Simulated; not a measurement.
# An interface of Ti on Ta, part 3 of 3

This session takes Ta and sets out to strain Ti to the base's plane, then build the interface, and read its line-up and energy.

DFT PBEsol, scalar-relativistic, plane waves, PAW. The steps go on from the part before.

## Step 11: A run with other settings

File input.yaml:

```yaml
crystal:
  lattice:
    - [3.2805193283, 1.962e-07, 0.0011345544]
    - [1.962e-07, 3.2805193283, -0.0011345544]
    - [19.6896635536, -19.6896635536, 19.0594453045]
  atoms:
    - { symbol: Ta, position: [0.3309805653, -0.3309805653, 0.0282011992] }
    - { symbol: Ta, position: [0.3208071005, -0.3208071005, 0.1132210462] }
    - { symbol: Ta, position: [0.3025984842, -0.3025984842, 0.1995718465] }
    - { symbol: Ta, position: [0.2818281859, -0.2818281859, 0.2863570418] }
    - { symbol: Ta, position: [0.2636195696, -0.2636195696, 0.3727078421] }
    - { symbol: Ta, position: [0.2534461048, -0.2534461048, 0.4577276891] }
    - { symbol: Ti, position: [0.2528989608, -0.2528989608, 0.5411762952] }
    - { symbol: Ti, position: [0.2498915244, -0.2498915244, 0.6250406297] }
    - { symbol: Ti, position: [0.2739540156, -0.2739540156, 0.7043633236] }
    - { symbol: Ti, position: [0.3104726545, -0.3104726545, 0.7815655647] }
    - { symbol: Ti, position: [0.3345351457, -0.3345351457, 0.8608882586] }
    - { symbol: Ti, position: [0.3315277093, -0.3315277093, 0.9447525931] }
basis:
  ecutwfc: "40.4 Ry"
  xc_grid: 1
kpoints:
  mp_grid: { grid: [11, 11, 2] }
hamiltonian:
  xc: pbesol
scf:
  occupations: { method: gaussian, width: 0.1 }
output:
  forces: true
  eigenvalues: true
  stress: true
total_charge: 1
```

Command:

```
$ dft run input.yaml --threads 2 --pin off --max-ram 6144MiB --backend cpu --events-out ev --progress --plain --runs-dir out
```

Standard output (excerpt; [...] marks lines left out):

```text
Warning: RAYON_NUM_THREADS=2 ignored (pool sized by the plan → 2); use --threads N
[...]
Pseudopotentials: kind: paw
Pseudopotential: Ta, paw, valence charge 13, recommended cutoff 420 eV (normal), Ta.paw
Pseudopotential: Ti, paw, valence charge 12, recommended cutoff 420 eV (normal), Ti.paw
Functional definition: PBEsol
[...]
Crystal: 12 atoms, lattice volume = 204.968 Å³
Basis set: ecut = 549.6700021689576 eV, 5965 PW (Γ)
[...]
  atom   5  Ta    -0.00031381     0.00031381     0.00852647
  atom   6  Ta     0.00190052    -0.00190052    -0.02788324
  atom   7  Ti    -0.00001781     0.00001781    -0.00537646
  atom   8  Ti    -0.00133059     0.00133059    -0.00126708
[...]
--- Stress (GPa, compression-positive) ---
        5.718336       0.041046      -0.017519
        0.041046       5.718336       0.017519
       -0.017519       0.017519       5.099242
  P = ⅓ Tr σ = 5.5120 GPa (55.120 kbar)
--- Band table (eV; the first three rows and the last of 72) ---
[...]
```

Run time: 28 s. Hardware: 2 threads of Intel Xeon 6975P-C (Granite Rapids), shared host; peak memory 1.6 GiB.

## Step 12: Can this result be trusted?

The program finished normally. Convergence says nothing about whether the input makes sense.

Look at the input: total_charge is 1. With this charge the calculation describes a differently charged system.

The way back: delete total_charge (the default then holds).

```
    run     ending   energy change  pressure (GPa)  gap (eV)  force (eV/Å)  cycles     time
step 10  converged               -             0.1      0.00          0.01       -  2.3 min
altered  converged  not comparable             5.5      0.00          0.03       8     28 s
```

A change of charge puts the total energy on another scale; the pressure goes from 0.1 to 5.5 GPa and the largest force goes from 0.01 to 0.03 eV/Å. The cutoff and numerical grids changed too.

The plane's vectors are held, so a pressure remains.

## Step 13: What the interface gives

```
                                      quantity              value
distance across the interface (one of the two)             1.59 Å
  slope of the mean potential in base and film  0.000, 0.000 eV/Å
                excess energy, both interfaces          0.21 J/m²
```

## Step 14: Summary of results

The summary covers parts 1 to 3.

| quantity | value |
| --- | --- |
| strain of the film in the plane (xx, yy) | +2.2 %, +2.2 % |
| strain energy of the film | -5 meV/atom (negative: the film found a lower structure, or the meshes differ) |
| excess energy, both interfaces | 0.21 J/m² |

**Reading.** Against the base's bulk and the strained film's bulk the cell costs 0.21 J/m² for its two interfaces. The runs treat Ta without spin-orbit coupling.

In a charged cell the pressure and stress hold a term of the neutralising background, so they aren't those of the solid.
